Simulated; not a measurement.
# C₁₈H₃₈S: single points with varied inputs, part 2 of 2

Gaussian basis; the settings change from run to run. Earlier steps stand in the parts before.

## 4. r2SCAN50/cc-pVDZ

This run has atoms shaken by 0.08 Å, density fitting with def2-universal-jkfit, a point charge of 1.00 e beside it, D3(BJ) dispersion, high accuracy.

File in.yaml:

```yaml
crystal:
  periodic: [false, false, false]
  atoms:
    - {symbol: C, position_ang: [-9.690103, 1.216668, -0.275981]}
    - {symbol: C, position_ang: [-8.094831, 1.081895, -0.713666]}
    - {symbol: C, position_ang: [-7.275783, -0.061898, -0.044290]}
    - {symbol: C, position_ang: [-5.928526, -0.229467, -0.448615]}
    - {symbol: C, position_ang: [-5.012368, 0.991443, -0.142776]}
    - {symbol: C, position_ang: [-3.476860, 0.858222, -0.553909]}
    - {symbol: C, position_ang: [-2.577167, -0.243461, 0.027289]}
    - {symbol: C, position_ang: [-1.188356, -0.361507, -0.395238]}
    - {symbol: C, position_ang: [-0.450537, -1.415477, 0.322361]}
    - {symbol: C, position_ang: [0.809449, -1.780723, -0.144444]}
    - {symbol: C, position_ang: [1.869413, -0.557992, 0.294386]}
    - {symbol: C, position_ang: [3.223382, -0.612087, -0.211293]}
    - {symbol: C, position_ang: [4.108972, -1.685938, 0.358747]}
    - {symbol: C, position_ang: [5.608915, -2.040406, -0.035566]}
    - {symbol: C, position_ang: [6.639331, -1.020901, 0.834565]}
    - {symbol: C, position_ang: [6.378223, 0.390750, 1.062085]}
    - {symbol: C, position_ang: [6.773930, 1.032812, -0.256533]}
    - {symbol: C, position_ang: [6.574060, 2.534278, -0.335390]}
    - {symbol: S, position_ang: [7.675498, 3.414645, 1.025729]}
    - {symbol: H, position_ang: [-10.104668, 1.648651, -0.684219]}
    - {symbol: H, position_ang: [-9.657157, 1.315539, 0.850570]}
    - {symbol: H, position_ang: [-10.112408, 0.038668, -0.366427]}
    - {symbol: H, position_ang: [-8.183738, 0.648304, -1.737154]}
    - {symbol: H, position_ang: [-7.567447, 1.972682, -0.564577]}
    - {symbol: H, position_ang: [-7.857891, -1.124494, -0.117710]}
    - {symbol: H, position_ang: [-7.317333, -0.019646, 1.294134]}
    - {symbol: H, position_ang: [-5.688039, -0.568656, -1.420851]}
    - {symbol: H, position_ang: [-5.464429, -1.093322, 0.144588]}
    - {symbol: H, position_ang: [-4.904575, 1.082275, 0.996257]}
    - {symbol: H, position_ang: [-5.388905, 1.942319, -0.559031]}
    - {symbol: H, position_ang: [-2.803538, 1.676042, -0.361397]}
    - {symbol: H, position_ang: [-3.510295, 0.674698, -1.689114]}
    - {symbol: H, position_ang: [-2.831328, 0.009125, 1.126540]}
    - {symbol: H, position_ang: [-3.188344, -1.409053, -0.051267]}
    - {symbol: H, position_ang: [-1.032677, -0.541627, -1.462505]}
    - {symbol: H, position_ang: [-0.703814, 0.511803, -0.218929]}
    - {symbol: H, position_ang: [-0.984254, -2.498610, 0.154764]}
    - {symbol: H, position_ang: [-0.390122, -1.417561, 1.329527]}
    - {symbol: H, position_ang: [1.371160, -2.763218, 0.249904]}
    - {symbol: H, position_ang: [1.127632, -1.868782, -1.419236]}
    - {symbol: H, position_ang: [1.898667, -0.365223, 1.181905]}
    - {symbol: H, position_ang: [1.463163, 0.479874, -0.289599]}
    - {symbol: H, position_ang: [3.852382, 0.281971, 0.084505]}
    - {symbol: H, position_ang: [3.407255, -0.698565, -1.399456]}
    - {symbol: H, position_ang: [3.599944, -2.717665, 0.142573]}
    - {symbol: H, position_ang: [4.085192, -1.803617, 1.481178]}
    - {symbol: H, position_ang: [5.715769, -1.552272, -1.042832]}
    - {symbol: H, position_ang: [5.932478, -2.931289, -0.198627]}
    - {symbol: H, position_ang: [6.414744, -1.659811, 1.845269]}
    - {symbol: H, position_ang: [7.688748, -1.389946, 0.565393]}
    - {symbol: H, position_ang: [5.484251, 0.733537, 1.353892]}
    - {symbol: H, position_ang: [7.077101, 0.664423, 1.880142]}
    - {symbol: H, position_ang: [6.063448, 0.692530, -1.068257]}
    - {symbol: H, position_ang: [7.684838, 0.916969, -0.771745]}
    - {symbol: H, position_ang: [5.377402, 2.820637, 0.016237]}
    - {symbol: H, position_ang: [6.695063, 3.147864, -1.161713]}
    - {symbol: H, position_ang: [6.983506, 3.047794, 2.167869]}
basis:
  gaussian: {orbitals: cc-pVDZ, fitting: {mean_field: def2-universal-jkfit}, point_charges: [{charge: 1.00, position_ang: [12.210, -0.543, 0.515]}]}
hamiltonian: {xc: {name: r2SCAN50}, dispersion: d3bj}
accuracy: high
output: {forces: true}
```

The run is started by

```bash
dft run in.yaml --threads 2 --pin off --events-out ev --progress --plain --max-ram 22528MiB --backend cuda --devices 0, --max-vram 18GiB
```

Log:

```text
Warning: the engine holds no damping parameters fitted to this dispersion correction and functional, so the run takes those fitted to r2scan50 beside the three-body term, which d3bj leaves out (hamiltonian.dispersion, under Limitations)
Functional definition: r2SCAN50
  name "r2SCAN50"
  cite "Bursch, Neugebauer, Ehlert & Grimme, J. Chem. Phys. 156, 134105 (2022) doi:10.1063/5.0086040"
  cite "Furness, Kaplan, Ning, Perdew & Sun, J. Phys. Chem. Lett. 11, 8208 (2020) doi:10.1021/acs.jpclett.0c02405"
  cite "Furness, Kaplan, Ning, Perdew & Sun, J. Phys. Chem. Lett. 11, 9248 (2020) doi:10.1021/acs.jpclett.0c03077"
  parent r2scan
  parameter a = 0.5
  parameter k0 = 0.174
  parameter k1 = 0.065
  parameter a1 = 4.9479
  exchange = (1 - a)*r2scan_x(k0 = k0, k1 = k1, a1 = a1) + a*exact_x
  correlation = r2scan_c
2162 factors; integrals over basis functions are off by at most 3.2e-1 eV
mean field evaluation 1: about -30075.0315 eV, gradient 8.1e1 eV
mean field evaluation 2: about -30080.8027 eV, gradient 6.7e1 eV
mean field evaluation 4: about -30092.4573 eV, gradient 3.2e0 eV
mean field evaluation 8: about -30092.4948 eV, gradient 1.3e-1 eV
mean field evaluation 16: about -30092.4949 eV, gradient 2.2e-5 eV
mean field -30092.49487133 eV, -1105.8787890958 hartree, gradient 5.4e-8 eV, S^2 0.000000; 0 other end points of the search recorded, 0 dependent functions left out
the calculation of the forces begins
reference -30092.49487250 eV, -1105.8787891389 hartree; 81, 81 occupied and 379, 379 virtual orbitals, 2162 factors
Total energy: -30093.09216283 eV, -1105.9007391534 hartree
Atom 0 at    -9.690103     1.216668    -0.275981 Å, force    26.716234   -30.423368    25.249790 eV/Å
Atom 1 at    -8.094831     1.081895    -0.713666 Å, force    -3.346053    -3.546964     0.085599 eV/Å
Atom 2 at    -7.275783    -0.061898    -0.044290 Å, force    -5.777650    -1.882596     4.942565 eV/Å
Atom 3 at    -5.928526    -0.229467    -0.448615 Å, force     5.362949    -0.436460     1.818631 eV/Å
Atom 4 at    -5.012368     0.991443    -0.142776 Å, force     2.410087    -0.342909     2.023022 eV/Å
Atom 5 at    -3.476860     0.858222    -0.553909 Å, force    -0.643708    -1.986409    -3.469586 eV/Å
Atom 6 at    -2.577167    -0.243461     0.027289 Å, force    -6.469714    -3.127910     2.341507 eV/Å
Atom 7 at    -1.188356    -0.361507    -0.395238 Å, force    -0.302819    -1.758675    -0.568666 eV/Å
Atom 8 at    -0.450537    -1.415477     0.322361 Å, force    -4.475243    -5.463083    -2.879810 eV/Å
Atom 9 at     0.809449    -1.780723    -0.144444 Å, force    10.399388     0.244743    -3.394766 eV/Å
Atom 10 at     1.869413    -0.557992     0.294386 Å, force    -3.754377    -0.330307   -13.659197 eV/Å
Atom 11 at     3.223382    -0.612087    -0.211293 Å, force     5.460625     0.365460    -2.831270 eV/Å
Atom 12 at     4.108972    -1.685938     0.358747 Å, force     0.136501    -6.408544     1.378113 eV/Å
Atom 13 at     5.608915    -2.040406    -0.035566 Å, force    -2.162968    12.797261    -0.601300 eV/Å
Atom 14 at     6.639331    -1.020901     0.834565 Å, force    -1.876250    -8.654114     2.538977 eV/Å
Atom 15 at     6.378223     0.390750     1.062085 Å, force     6.044696     0.007952    -2.134896 eV/Å
Atom 16 at     6.773930     1.032812    -0.256533 Å, force    -3.000806     2.533266    -2.149867 eV/Å
Atom 17 at     6.574060     2.534278    -0.335390 Å, force    -3.800162     0.774022     6.044524 eV/Å
Atom 18 at     7.675498     3.414645     1.025729 Å, force    -1.158639    -0.751968    -0.469463 eV/Å
Atom 19 at   -10.104668     1.648651    -0.684219 Å, force   -23.932828    25.782822   -23.584213 eV/Å
Atom 20 at    -9.657157     1.315539     0.850570 Å, force    -0.563058     0.589642    -1.508340 eV/Å
Atom 21 at   -10.112408     0.038668    -0.366427 Å, force     1.076520     3.442673     0.024461 eV/Å
Atom 22 at    -8.183738     0.648304    -1.737154 Å, force     0.571168     1.369106     0.090301 eV/Å
Atom 23 at    -7.567447     1.972682    -0.564577 Å, force     0.651006     1.690915    -0.427652 eV/Å
Atom 24 at    -7.857891    -1.124494    -0.117710 Å, force     1.201362     2.643912    -0.292636 eV/Å
Atom 25 at    -7.317333    -0.019646     1.294134 Å, force     0.242276     0.428448    -4.071386 eV/Å
Atom 26 at    -5.688039    -0.568656    -1.420851 Å, force    -0.554627    -0.077242    -1.797673 eV/Å
Atom 27 at    -5.464429    -1.093322     0.144588 Å, force    -0.740540     1.131841    -0.544287 eV/Å
Atom 28 at    -4.904575     1.082275     0.996257 Å, force    -0.895227     0.224435    -1.350943 eV/Å
Atom 29 at    -5.388905     1.942319    -0.559031 Å, force     0.155125    -0.455119     0.221962 eV/Å
Atom 30 at    -2.803538     1.676042    -0.361397 Å, force    -0.668534     1.465223    -0.101339 eV/Å
Atom 31 at    -3.510295     0.674698    -1.689114 Å, force     0.311954     0.662909     1.269050 eV/Å
Atom 32 at    -2.831328     0.009125     1.126540 Å, force     1.662842    -0.920511    -1.015194 eV/Å
Atom 33 at    -3.188344    -1.409053    -0.051267 Å, force     2.003589     3.469940    -0.020970 eV/Å
Atom 34 at    -1.032677    -0.541627    -1.462505 Å, force    -0.561472    -0.058757    -0.102296 eV/Å
Atom 35 at    -0.703814     0.511803    -0.218929 Å, force     1.562694     3.270371     0.579639 eV/Å
Atom 36 at    -0.984254    -2.498610     0.154764 Å, force     0.138855     2.673669     0.423934 eV/Å
Atom 37 at    -0.390122    -1.417561     1.329527 Å, force    -0.215948     0.890819     3.798676 eV/Å
Atom 38 at     1.371160    -2.763218     0.249904 Å, force    -2.037935     2.083545    -0.519826 eV/Å
Atom 39 at     1.127632    -1.868782    -1.419236 Å, force    -1.848838     0.283156     3.782840 eV/Å
Atom 40 at     1.898667    -0.365223     1.181905 Å, force    -0.241245     2.026927    11.169195 eV/Å
Atom 41 at     1.463163     0.479874    -0.289599 Å, force     0.657858    -2.877275     1.928190 eV/Å
Atom 42 at     3.852382     0.281971     0.084505 Å, force    -1.355584    -0.059841    -0.599164 eV/Å
Atom 43 at     3.407255    -0.698565    -1.399456 Å, force    -1.042456     0.344291     2.612947 eV/Å
Atom 44 at     3.599944    -2.717665     0.142573 Å, force     0.502387     1.649142     0.075179 eV/Å
Atom 45 at     4.085192    -1.803617     1.481178 Å, force    -0.156615     0.946540    -0.726602 eV/Å
Atom 46 at     5.715769    -1.552272    -1.042832 Å, force    -0.221529    -0.686530     0.194883 eV/Å
Atom 47 at     5.932478    -2.931289    -0.198627 Å, force     1.848092    -6.417026     0.064434 eV/Å
Atom 48 at     6.414744    -1.659811     1.845269 Å, force     1.091763     1.919121    -1.664002 eV/Å
Atom 49 at     7.688748    -1.389946     0.565393 Å, force    -1.216390     1.359490     0.273553 eV/Å
Atom 50 at     5.484251     0.733537     1.353892 Å, force    -3.977411     0.674337     0.962902 eV/Å
Atom 51 at     7.077101     0.664423     1.880142 Å, force    -0.253157     0.288011    -0.542580 eV/Å
Atom 52 at     6.063448     0.692530    -1.068257 Å, force     0.380644    -0.144165     0.937398 eV/Å
Atom 53 at     7.684838     0.916969    -0.771745 Å, force     1.960880    -1.194662     0.391125 eV/Å
Atom 54 at     5.377402     2.820637     0.016237 Å, force     3.557404    -0.859721    -0.978264 eV/Å
Atom 55 at     6.695063     3.147864    -1.161713 Å, force     0.792832     0.558402    -2.177730 eV/Å
Atom 56 at     6.983506     3.047794     2.167869 Å, force     0.399305     0.226097    -1.055467 eV/Å
Dipole moment:    -0.738805    -0.222823    -0.117565 e Å
```

It took 11 s on 1 × H100 (card shared with other runs) with 2 threads of AMD EPYC 7R13, shared host; peak host memory 1.4 GiB.

Largest force 47.717 eV/Å, dipole 3.75 D.

## 5. SVWN5/def2-SVP

Set apart from the defaults: atoms shaken by 0.15 Å, density fitting with def2-universal-jkfit.

File in.yaml:

```yaml
crystal:
  periodic: [false, false, false]
  atoms:
    - {symbol: C, position_ang: [-9.565101, 1.270322, -0.128517]}
    - {symbol: C, position_ang: [-8.108873, 1.015584, -0.562176]}
    - {symbol: C, position_ang: [-7.204821, -0.013819, 0.025669]}
    - {symbol: C, position_ang: [-5.771706, -0.190427, -0.373727]}
    - {symbol: C, position_ang: [-4.788036, 0.766452, -0.008687]}
    - {symbol: C, position_ang: [-3.304397, 1.013768, -0.808451]}
    - {symbol: C, position_ang: [-2.814557, -0.298566, -0.158271]}
    - {symbol: C, position_ang: [-1.407719, -0.238165, 0.007156]}
    - {symbol: C, position_ang: [-0.374697, -1.623706, 0.494262]}
    - {symbol: C, position_ang: [1.067699, -1.520562, -0.120905]}
    - {symbol: C, position_ang: [1.837297, -0.741565, 0.470780]}
    - {symbol: C, position_ang: [3.376372, -0.512371, -0.299880]}
    - {symbol: C, position_ang: [4.091039, -1.712978, 0.308744]}
    - {symbol: C, position_ang: [5.588708, -1.827163, -0.147816]}
    - {symbol: C, position_ang: [6.518282, -1.012875, 0.937183]}
    - {symbol: C, position_ang: [6.458661, 0.358091, 1.105622]}
    - {symbol: C, position_ang: [6.839985, 1.430213, -0.122144]}
    - {symbol: C, position_ang: [6.480339, 2.399503, -0.027337]}
    - {symbol: S, position_ang: [7.601572, 3.531810, 0.744125]}
    - {symbol: H, position_ang: [-10.047212, 2.116827, -0.705614]}
    - {symbol: H, position_ang: [-9.766120, 1.196811, 0.771061]}
    - {symbol: H, position_ang: [-10.207766, 0.075013, -0.546515]}
    - {symbol: H, position_ang: [-8.144208, 0.944972, -1.819273]}
    - {symbol: H, position_ang: [-7.805415, 2.117092, -0.672542]}
    - {symbol: H, position_ang: [-8.152510, -0.955262, 0.038363]}
    - {symbol: H, position_ang: [-7.526548, -0.038180, 1.113678]}
    - {symbol: H, position_ang: [-5.679683, -0.641079, -1.330505]}
    - {symbol: H, position_ang: [-5.569644, -1.046692, -0.169901]}
    - {symbol: H, position_ang: [-4.739035, 0.976314, 1.147263]}
    - {symbol: H, position_ang: [-5.337671, 1.647666, -0.749285]}
    - {symbol: H, position_ang: [-2.767880, 1.665604, -0.479300]}
    - {symbol: H, position_ang: [-3.710490, 0.616325, -1.443938]}
    - {symbol: H, position_ang: [-2.450428, -0.145802, 1.126442]}
    - {symbol: H, position_ang: [-3.192989, -1.522186, -0.131825]}
    - {symbol: H, position_ang: [-1.148570, -0.676127, -1.519927]}
    - {symbol: H, position_ang: [-0.783299, 0.543495, -0.287021]}
    - {symbol: H, position_ang: [-0.916408, -2.630510, 0.032076]}
    - {symbol: H, position_ang: [-0.587331, -1.155392, 1.358891]}
    - {symbol: H, position_ang: [1.379885, -2.714998, 0.476498]}
    - {symbol: H, position_ang: [0.946643, -1.658148, -1.720713]}
    - {symbol: H, position_ang: [1.759198, -0.501307, 1.333509]}
    - {symbol: H, position_ang: [1.240876, 0.741567, -0.108609]}
    - {symbol: H, position_ang: [3.718792, 0.056338, -0.035962]}
    - {symbol: H, position_ang: [3.309389, -0.709081, -1.537302]}
    - {symbol: H, position_ang: [3.753227, -2.440463, 0.098866]}
    - {symbol: H, position_ang: [3.897472, -1.634736, 1.380897]}
    - {symbol: H, position_ang: [5.545998, -1.833257, -1.047213]}
    - {symbol: H, position_ang: [6.110787, -2.901298, -0.160392]}
    - {symbol: H, position_ang: [6.559750, -1.649712, 1.765044]}
    - {symbol: H, position_ang: [7.637738, -1.240393, 0.742136]}
    - {symbol: H, position_ang: [5.226681, 0.714864, 1.563191]}
    - {symbol: H, position_ang: [7.221396, 0.706560, 1.795027]}
    - {symbol: H, position_ang: [5.799204, 0.837341, -0.984856]}
    - {symbol: H, position_ang: [7.706581, 0.731523, -0.669402]}
    - {symbol: H, position_ang: [5.599464, 2.915367, 0.070712]}
    - {symbol: H, position_ang: [6.739467, 3.143684, -1.061177]}
    - {symbol: H, position_ang: [7.311306, 3.186467, 1.978795]}
basis:
  gaussian: {orbitals: def2-SVP, fitting: {mean_field: def2-universal-jkfit}}
hamiltonian: {xc: {name: SVWN5}}
scf: {omitted_lower_state_checks: [starts]}
```

The command is unchanged.

Log:

```text
Functional definition: SVWN5
  name "SVWN5"
  cite "Dirac, Proc. Camb. Phil. Soc. 26, 376 (1930) doi:10.1017/S0305004100016108"
  cite "Slater, Phys. Rev. 81, 385 (1951) doi:10.1103/PhysRev.81.385"
  cite "Vosko, Wilk & Nusair, Can. J. Phys. 58, 1200 (1980) doi:10.1139/p80-159"
  exchange = slater_x
  correlation = vwn5_c
these checks for a lower state are left out or cut short: starts
2162 factors; integrals over basis functions are off by at most 3.8e-1 eV
mean field evaluation 1: about -29758.8751 eV, gradient 1.7e2 eV
mean field evaluation 2: about -29526.5565 eV, gradient 3.2e2 eV
mean field evaluation 4: about -29832.0285 eV, gradient 4.4e1 eV
mean field evaluation 8: about -29837.4201 eV, gradient 1.2e0 eV
mean field evaluation 16: about -29837.4234 eV, gradient 1.4e-3 eV
mean field -29837.42343374 eV, -1096.5050866579 hartree, gradient 6.1e-5 eV, S^2 0.000000; 0 other end points of the search recorded, 0 dependent functions left out
reference -29837.42351166 eV, -1096.5050895216 hartree; 81, 81 occupied and 379, 379 virtual orbitals, 2162 factors
Total energy: -29837.42351166 eV, -1096.5050895216 hartree
Checks for a lower state left out: starts
```

It took 2.6 s on 1 × H100 (card shared with other runs) with 2 threads of AMD EPYC 7R13, shared host.

## 6. All runs side by side

| level | charge | multiplicity | geometry | functions | energy (eV) | time |
| --- | --- | --- | --- | --- | --- | --- |
| PBE0/def2-SVPD | 0 | 3 | shaken | 691 | -30067.381 | 7.5 s |
| BLYP/6-31G | -1 | 2 | relaxed | 251 | -30101.602 | 17 s |
| r2SCAN50/cc-pVDZ | 0 | 1 | shaken, point charge | 460 | -30093.092 | 11 s |
| SVWN5/def2-SVP | 0 | 1 | shaken | 460 | -29837.424 | 2.6 s |

## 7. Results

The summary covers parts 1 to 2.

```
quantity                  value
    runs                      4
quickest  SVWN5/def2-SVP, 2.6 s
 slowest       BLYP/6-31G, 17 s
```

**Reading.** The runs differ in state or geometry as well as level, so their energies can't be set against each other. Run time spans a factor of 6, from SVWN5/def2-SVP to BLYP/6-31G. The jobs differ in tasks and options as well as level.
